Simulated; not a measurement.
# CrWN3: from a guess to a relaxed structure

Aim: relax a trial structure of CrWN3 and see where it ends.

Computed with an electronic-structure code (DFT PBE, scalar-relativistic, plane waves, PAW, unless a step's input says otherwise).

## 1. Starting point

Symmetry: Pm-3m, No. 221, cubic system. The conventional cell has a = 3.959 Å, b = 3.959 Å, c = 3.959 Å, α = 90.00°, β = 90.00°, γ = 90.00°. Around Cr (site symmetry m-3m) lie 6 N at 1.98 Å. W (site symmetry m-3m) is surrounded by 12 N at 2.80 Å. N (site symmetry 4/mmm) is surrounded by 2 Cr at 1.98 Å and 4 W at 2.80 Å.

As a file:

```
Cr W N
1.0
     3.95890    0.00000    0.00000
     0.00000    3.95890    0.00000
     0.00000    0.00000    3.95890
Cr W N
1 1 3
Cartesian
  1.9794 1.9794 1.9794
  0.0000 0.0000 0.0000
  1.9794 0.0000 1.9794
  0.0000 1.9794 1.9794
  1.9794 1.9794 0.0000
```

The cell is invented: species swapped into a database cell of YbBPd3 (Pm-3m, No. 221), with W on the Yb sites, Cr on the B sites and N on the Pd sites. The dimensions are guesses.

## 2. The guess as it stands, on a coarse mesh

Contents of input.yaml:

```yaml
crystal:
  lattice:
    - [3.95889952, 0.0, 0.0]
    - [0.0, 3.95889952, 0.0]
    - [0.0, 0.0, 3.95889952]
  atoms:
    - { symbol: Cr, position: [0.5, 0.5, 0.5], spin: 3.0 }
    - { symbol: W, position: [0.0, 0.0, 0.0] }
    - { symbol: "N", position: [0.5, 0.0, 0.5] }
    - { symbol: "N", position: [0.0, 0.5, 0.5] }
    - { symbol: "N", position: [0.5, 0.5, 0.0] }
basis:
  ecutwfc: 420
kpoints:
  mp_grid: { grid: [4, 4, 4] }
hamiltonian:
  xc: pbe
scf:
  occupations: { method: gaussian, width: 0.1 }
  lower_state_search: "off"
output:
  forces: true
  stress: true
  eigenvalues: true
  populations: true
magnetization:
  spin_polarized: true
```

Launch:

```bash
$ dft run input.yaml --threads 1 --pin off --max-ram 2560MiB --backend cpu --events-out ev --progress --plain --runs-dir out
```

Standard output:

```text
Warning: RAYON_NUM_THREADS=1 ignored (pool sized by the plan → 1); use --threads N
Engine: dft, x86_64-unknown-linux-gnu
Pseudopotentials: kind: paw
Pseudopotential: Cr, paw, valence charge 14, recommended cutoff 420 eV (normal), Cr.paw
Pseudopotential: W, paw, valence charge 14, recommended cutoff 420 eV (normal), W.paw
Pseudopotential: N, paw, valence charge 5, recommended cutoff 420 eV (normal), N.paw
Functional definition: PBE
  parameter kappa = 0.804
  parameter beta = 0.06672455060314922
  exchange = pbe_x(kappa = kappa, mu = beta*pi^2/3)
  correlation = pbe_c(beta = beta)
Crystal: 5 atoms, lattice volume = 62.047 Å³
Basis set: ecut = 420 eV, 1213 PW (Γ), exchange–correlation on 54×54×54 points (8 copies of the dense FFT grid, shifted against one another)
Bands: 28, of which v1, the nominal top of the filled ones, is band 22 counted from 1 (21 counted from 0)
Symmetry: 48 space group operations
Space group: Pm-3m (ITA 221), of the structure as read, at distance tolerance 4.0e-5 Å
Magnetic group: BNS 221.92 (UNI 1594), of the structure as read, at distance tolerance 4.0e-5 Å
k-points: 10 of 64
Non-local potential: Cr, projectors of the file, l = 0: 3, l = 1: 2, l = 2: 3, l = 3: 1
Non-local potential: W, projectors of the file, l = 0: 3, l = 1: 2, l = 2: 2, l = 3: 1
Non-local potential: N, projectors of the file, l = 0: 2, l = 1: 2, l = 2: 1
PAW form: soft (Blöchl's): semilocal exchange-correlation on the pseudo side does not see the compensation charge
PAW one-centre angular grid: Cr, 590 points (default); XC on 64 Gauss nodes
PAW one-centre angular grid: W, 590 points (default); XC on 64 Gauss nodes
PAW one-centre angular grid: N, 110 points (default); XC on 64 Gauss nodes
Initial density: superposition of atomic densities (chi_scale 0.1, normalization cell, long waves kept (reshape's long-wave potential 0.02 eV rms))
Starting moments: Σ|m| = 3 μB on 1 of 5 sites
Initial wavefunctions: pseudopotential atomic-orbital guess
Functional: x = pbe(κ = 0.804, μ = 0.2195149727645171), c = pbe(β = 0.06672455060314922)
SCF iter   1: F=—  HF=-14916.407448 eV  |F-HF|=—  |Δ(HF+E_count)|=         —  Δρ=1.03e-1 (↑1.03e-1 ↓1.03e-1)  dr2=6.27e1  dr2_m=1.59e-1  M=2.724 μB ∫|m|=2.865 μB  β_m=0.30  ethr=3.10e-3  ⟨swp⟩=4.3  Hψ=1899  notcnv=0
preconditioner: auto → Kerker (q_TF=auto, 2.567 Å⁻¹)  [metal: Δε(μ)=0.070 eV  Ē_g=8.361 eV  σ=0.100 eV  W_gap=0.37  n_scr=18 (ndim 8)  ℏωp=24.5 eV  f_vac=0.000  D(μ)=3.55/eV (n_scr^D=32)]
spin=Collinear: Kerker preconditioning applied to the charge; magnetization (m = ρ↑ − ρ↓) channel mixes plain (no charge-response kernel on spin).
SCF iter   2: F=—  HF=-14908.185586 eV  |F-HF|=—  |Δ(HF+E_count)|=    8.22e0  Δρ=4.55e-2 (↑4.51e-2 ↓4.55e-2)  dr2=7.52e0  dr2_m=3.03e-1  M=2.096 μB ∫|m|=2.406 μB  β_m=0.30  ethr=3.10e-3  ⟨swp⟩=3.2  Hψ=1204  notcnv=0  defer=27
preconditioner: auto → Resta (q_TF=auto, 2.567 Å⁻¹)  ε∞=13.1  [insulator: Δε(μ)=0.105 eV  Ē_g=7.031 eV  σ=0.100 eV  W_gap=0.52  n_scr=18 (ndim 8)  ℏωp=24.5 eV  f_vac=0.000  D(μ)=3.58/eV (n_scr^D=32)  ε∞_Penn≈13.1]
spin=Collinear: Resta preconditioning applied to the charge; magnetization (m = ρ↑ − ρ↓) channel mixes plain (no charge-response kernel on spin).
SCF iter   3: F=—  HF=-14907.780600 eV  |F-HF|=—  |Δ(HF+E_count)|=   4.05e-1  Δρ=6.13e-2 (↑6.13e-2 ↓3.93e-2)  dr2=4.04e0  dr2_m=5.56e-1  M=1.830 μB ∫|m|=2.539 μB  β_m=0.30  ethr=3.10e-3  ⟨swp⟩=5.4  Hψ=3808  notcnv=0  defer=2
automatic band count: the SCF goes on with 33 bands, as 28 were too few: the levels above may hold too much charge
SCF iter   4: F=—  HF=-14908.021668 eV  |F-HF|=—  |Δ(HF+E_count)|=   2.41e-1  Δρ=4.15e-2 (↑2.85e-2 ↓4.15e-2)  dr2=7.45e0  dr2_m=1.04e-1  M=2.356 μB ∫|m|=2.827 μB  β_m=0.30  ethr=3.10e-3  ⟨swp⟩=2.5  Hψ=1132  notcnv=0  defer=45
SCF iter   5: F=—  HF=-14909.362470 eV  |F-HF|=—  |Δ(HF+E_count)|=    1.34e0  Δρ=1.33e-1 (↑1.33e-1 ↓6.17e-2)  dr2=3.78e1  dr2_m=2.19e0  M=0.955 μB ∫|m|=1.782 μB  β_m=0.30  ethr=3.10e-3  ⟨swp⟩=3.0  Hψ=1133  notcnv=0  defer=46
SCF iter   6: F=—  HF=-14907.561091 eV  |F-HF|=—  |Δ(HF+E_count)|=    1.80e0  Δρ=4.15e-2 (↑4.15e-2 ↓2.03e-2)  dr2=8.65e-1  dr2_m=5.08e-1  M=1.862 μB ∫|m|=2.940 μB  β_m=0.30  ethr=3.10e-3  ⟨swp⟩=2.1  Hψ=998  notcnv=0  defer=45
SCF iter   7: F=—  HF=-14907.609536 eV  |F-HF|=—  |Δ(HF+E_count)|=   4.84e-2  Δρ=3.23e-2 (↑3.23e-2 ↓1.52e-2)  dr2=5.03e-1  dr2_m=3.05e-1  M=1.935 μB ∫|m|=3.079 μB  β_m=0.30  ethr=2.01e-3  ⟨swp⟩=1.1  Hψ=759  notcnv=0  defer=45
SCF iter   8: F=—  HF=-14907.659883 eV  |F-HF|=—  |Δ(HF+E_count)|=   5.03e-2  Δρ=2.07e-2 (↑5.17e-3 ↓2.07e-2)  dr2=5.62e-1  dr2_m=5.61e-2  M=2.171 μB ∫|m|=3.258 μB  β_m=0.30  ethr=1.17e-3  ⟨swp⟩=2.0  Hψ=803  notcnv=0  defer=45
Mixer restart at iter 8: flushing history
spin-set hold released at iteration 8 (the charge has settled, or the pull on large starting moments outlasts its swing): the magnetisation degrees of freedom join the quasi-Newton model from the next iteration; the mixer history was flushed
SCF iter   9: F=—  HF=-14907.709232 eV  |F-HF|=—  |Δ(HF+E_count)|=   4.93e-2  Δρ=3.84e-2 (↑3.84e-2 ↓6.94e-3)  dr2=1.05e0  dr2_m=2.84e-1  M=2.010 μB ∫|m|=3.267 μB  β_m=0.14  ethr=1.17e-3  ⟨swp⟩=2.0  Hψ=894  notcnv=0  defer=51  recentre
SCF iter  10: F=—  HF=-14907.662678 eV  |F-HF|=—  |Δ(HF+E_count)|=   4.66e-2  Δρ=1.69e-2 (↑6.48e-3 ↓1.69e-2)  dr2=1.50e-1  dr2_m=7.30e-2  M=2.182 μB ∫|m|=3.347 μB  β_m=0.03  ethr=1.17e-3  ⟨swp⟩=2.0  Hψ=870  notcnv=0  defer=52
SCF iter  11: F=—  HF=-14907.673561 eV  |F-HF|=—  |Δ(HF+E_count)|=   1.09e-2  Δρ=1.40e-2 (↑1.17e-2 ↓1.40e-2)  dr2=7.93e-3  dr2_m=9.40e-2  M=2.216 μB ∫|m|=3.440 μB  β_m=0.13  ethr=3.48e-4  ⟨swp⟩=1.1  Hψ=683  notcnv=0  defer=49
SCF iter  12: F=—  HF=-14907.756464 eV  |F-HF|=—  |Δ(HF+E_count)|=   8.29e-2  Δρ=1.30e-2 (↑1.30e-2 ↓1.15e-2)  dr2=5.34e-3  dr2_m=8.45e-2  M=2.496 μB ∫|m|=3.929 μB  β_m=0.64  ethr=1.84e-5  ⟨swp⟩=2.0  Hψ=1055  notcnv=0  defer=49
SCF iter  13: F=—  HF=-14907.895303 eV  |F-HF|=—  |Δ(HF+E_count)|=   1.39e-1  Δρ=1.52e-2 (↑1.52e-2 ↓8.33e-3)  dr2=9.76e-2  dr2_m=7.20e-2  M=2.765 μB ∫|m|=4.594 μB  β_m=0.34  ethr=1.24e-5  ⟨swp⟩=2.1  Hψ=1245  notcnv=0  defer=48
SCF iter  14: F=—  HF=-14907.993701 eV  |F-HF|=—  |Δ(HF+E_count)|=   9.84e-2  Δρ=7.44e-3 (↑7.44e-3 ↓4.06e-3)  dr2=4.15e-2  dr2_m=1.52e-2  M=2.916 μB ∫|m|=5.434 μB  β_m=0.89  ethr=1.24e-5  ⟨swp⟩=2.5  Hψ=1351  notcnv=0  defer=48
SCF iter  15: F=—  HF=-14908.005293 eV  |F-HF|=—  |Δ(HF+E_count)|=   1.16e-2  Δρ=4.33e-3 (↑2.03e-3 ↓4.33e-3)  dr2=8.30e-3  dr2_m=4.67e-3  M=2.892 μB ∫|m|=5.644 μB  β_m=0.95  ethr=1.24e-5  ⟨swp⟩=2.1  Hψ=982  notcnv=0  defer=47
SCF iter  16: F=—  HF=-14907.990893 eV  |F-HF|=—  |Δ(HF+E_count)|=   1.44e-2  Δρ=6.46e-3 (↑6.46e-3 ↓5.54e-3)  dr2=2.63e-2  dr2_m=1.47e-2  M=2.852 μB ∫|m|=5.572 μB  β_m=0.75  ethr=1.24e-5  ⟨swp⟩=2.0  Hψ=1095  notcnv=0  defer=47  recentre
SCF iter  17: F=—  HF=-14908.012341 eV  |F-HF|=—  |Δ(HF+E_count)|=   2.14e-2  Δρ=2.23e-3 (↑3.66e-4 ↓2.23e-3)  dr2=3.00e-3  dr2_m=8.20e-4  M=2.886 μB ∫|m|=5.884 μB  β_m=0.82  ethr=1.24e-5  ⟨swp⟩=2.2  Hψ=1159  notcnv=0  defer=47
SCF iter  18: F=—  HF=-14908.013404 eV  |F-HF|=—  |Δ(HF+E_count)|=   1.06e-3  Δρ=6.05e-4 (↑5.79e-4 ↓6.05e-4)  dr2=2.79e-4  dr2_m=1.55e-4  M=2.898 μB ∫|m|=6.010 μB  β_m=0.91  ethr=6.98e-6  ⟨swp⟩=1.9  Hψ=839  notcnv=0  defer=47
SCF iter  19: F=—  HF=-14908.013460 eV  |F-HF|=—  |Δ(HF+E_count)|=   5.59e-5  Δρ=2.87e-4 (↑2.87e-4 ↓2.78e-4)  dr2=4.16e-6  dr2_m=4.41e-5  M=2.904 μB ∫|m|=6.016 μB  β_m=0.95  ethr=6.50e-7  ⟨swp⟩=1.8  Hψ=716  notcnv=0  defer=46
SCF iter  20: F=—  HF=-14908.016111 eV  |F-HF|=—  |Δ(HF+E_count)|=   2.65e-3  Δρ=1.14e-4 (↑1.14e-4 ↓7.90e-5)  dr2=3.25e-6  dr2_m=4.43e-6  M=2.909 μB ∫|m|=6.036 μB  β_m=0.98  ethr=9.68e-9  ⟨swp⟩=2.5  Hψ=1105  notcnv=0  defer=48
SCF iter  21: F=—  HF=-14908.016115 eV  |F-HF|=—  |Δ(HF+E_count)|=   3.87e-6  Δρ=2.90e-5 (↑2.90e-5 ↓2.86e-5)  dr2=1.18e-7  dr2_m=4.41e-7  M=2.910 μB ∫|m|=6.043 μB  β_m=0.99  ethr=7.56e-9  ⟨swp⟩=2.2  Hψ=1052  notcnv=0  defer=48
SCF iter  22: F=—  HF=-14908.016116 eV  |F-HF|=—  |Δ(HF+E_count)|=   7.18e-7  Δρ=1.03e-5 (↑1.03e-5 ↓8.11e-6)  dr2=1.66e-7  dr2_m=2.24e-8  M=2.910 μB ∫|m|=6.040 μB  β_m=0.93  ethr=2.33e-10  ⟨swp⟩=9.4  Hψ=2781  notcnv=0
SCF iter  23: F=-14908.016116 eV  HF=-14908.016116 eV  |F-HF|=2.12e-8  |Δ(HF+E_count)|=   1.35e-8  Δρ=6.77e-6 (↑6.77e-6 ↓3.60e-6)  dr2=2.87e-8  dr2_m=1.15e-8  M=2.910 μB ∫|m|=6.040 μB  ethr=2.33e-10  ⟨swp⟩=2.0  Hψ=1832  notcnv=0
SCF 1 converged in 23 iterations: F = -14908.016116 eV  dr2 = 2.87e-8
SCF converged after 23 iterations
Magnetization: 2.9096 μB (22.9548 up, 20.0452 down)
Absolute magnetization: 6.0401 μB (∫|ρ↑−ρ↓|, with the PAW one-centre terms)
Spin contamination: 0.7900 ħ² per cell (⟨S²⟩ above its minimum at these occupations)
Per-site moments (μB) at R_I (Å): [(1.4739749043462427, 0.816523026), (2.155717110562317, 1.1547379373591193), (-0.45073141193413796, 0.816523026), (-0.4507314119341371, 0.816523026), (-0.4507314119341379, 0.816523026)]
Free energy (F): -14908.016116 eV
Harris-Foulkes:  -14908.016116 eV  (|F-HF|=2.12e-8)
Internal energy: -14908.002251 eV  (E = F + TS)
E sigma→0 (E₀):  -14908.009184 eV
Entropy (-TS):   -0.013865 eV (-2.773 meV/atom)
Fermi energy:    11.630578 eV
--- Per-component energies (eV) ---
  E_band       = -431.897771
  E_kinetic    = 1150.918944
  E_local      = -3060.719299  (includes V_loc(G=0)·N_el)
  E_nonlocal   = 216.926860
  E_hartree    = 1152.756040
  E_xc         = -575.617746
  E_vxc        = -631.080636  (∫ρ·V_xc dr)
  E_paw        = -10133.694321  (= ΣΔE_a)
  E_vpaw       = -413.449888  (= ΣTr[D̂ρ^β])
  E_aug_tail   = 0.000596  (compensation charges beyond the density's cutoff)
  E_ewald      = -3658.573326
  E_smearing   = -0.013865  (= −TS)
  E_closure    = 0.000000  (closes the sum)
  Σ components = -14908.016116   (vs F -14908.016116, Δ=0.00e0)
--- Forces (eV/Å), atoms counted from 1 ---
  atom   1  Cr     0.00000000    -0.00000000     0.00000000
  atom   2  W     -0.00000000    -0.00000000     0.00000000
  atom   3  N      0.00000000    -0.00000000     0.00000000
  atom   4  N      0.00000000    -0.00000000    -0.00000000
  atom   5  N      0.00000000    -0.00000000     0.00000000
  max |Σ_I F_I| component: 8.78e-29 eV/Å
--- Stress (GPa, compression-positive) ---
      -30.281997       0.000000       0.000000
        0.000000     -30.281997       0.000000
        0.000000       0.000000     -30.281997
  P = ⅓ Tr σ = -30.2820 GPa (-302.820 kbar)
--- Band table (eV; the first three rows and the last of 20) ---
  k-point 0 ↑: bands = ["-63.8009", "-61.6039", "-32.9088", "-32.9088", "-32.9088", "-28.0942", "-28.0942", "-28.0942", "-3.4901", "-1.0828", "-1.0828", "7.7831", "7.7831", "7.7831", "9.7121", "9.7121", "9.7121", "10.1294", "10.1294", "11.0733", "11.0733", "11.0733", "11.4053", "11.4053", "11.4053", "11.8438", "11.8438", "11.8438", "12.0788", "12.7089", "12.7089", "23.6411", "24.2527"]
  k-point 1 ↑: bands = ["-63.8008", "-61.6038", "-32.9111", "-32.9085", "-32.9085", "-28.1015", "-28.0937", "-28.0937", "-3.1153", "-1.2042", "-1.0174", "6.9890", "7.6545", "7.6545", "8.7847", "8.7847", "8.7897", "9.3813", "9.8736", "10.6395", "10.9778", "10.9778", "11.2248", "12.1942", "12.1942", "12.3776", "12.8314", "12.8314", "12.9050", "13.9382", "14.5615", "20.7691", "23.1502"]
  k-point 2 ↑: bands = ["-63.8007", "-61.6038", "-32.9134", "-32.9083", "-32.9083", "-28.1088", "-28.0932", "-28.0932", "-2.5441", "-1.5385", "-0.9494", "6.7031", "7.5573", "7.5573", "7.9187", "8.1019", "8.2359", "8.2359", "10.0971", "10.8844", "10.8844", "10.9818", "11.2126", "12.5819", "12.6790", "12.6790", "13.5501", "13.8068", "13.8068", "15.2086", "16.4959", "17.6381", "22.1198"]
  k-point 9 ↓: bands = ["-62.6904", "-59.7342", "-31.0884", "-31.0884", "-31.0884", "-26.6027", "-26.6027", "-26.6027", "-1.9306", "-1.9306", "-1.9306", "5.8745", "6.2788", "6.2788", "6.2788", "7.2137", "7.2137", "11.5197", "11.5197", "11.5197", "13.0055", "13.0055", "13.0055", "13.5790", "13.5790", "13.8600", "14.0028", "14.0028", "14.0028", "17.8340", "17.8340", "22.6020", "22.6020"]
--- Löwdin populations: 5 sites ---
  site symbol       q [e]    m [muB]
     0     Cr     13.0699     1.7924
     1      W     12.8350     2.8524
     2      N      5.6459    -0.5887
     3      N      5.6459    -0.5887
     4      N      5.6459    -0.5887
  spilling = 0.003663 (of n_electrons = 43.000000)
```

It took 3.2 s on 1 thread of Intel Xeon Gold 6455B (Sapphire Rapids), shared host; peak memory 0.37 GiB.

Per atom:

```csv
atom,moment in the atom's sphere (μB),Löwdin electrons
Cr1,1.47,13.07
W2,2.16,12.84
N3,-0.45,5.65
N4,-0.45,5.65
N5,-0.45,5.65
```

The Löwdin counts miss 0.16 of the 43 electrons, which the atomic orbitals do not span, so they are no charges.

The probe gives pressure -30.3 GPa, largest force 0.00 eV/Å, gap on this mesh none (metal). A guess like this is first relaxed loosely on the coarse mesh.

(Continued in part 2 of 3.)
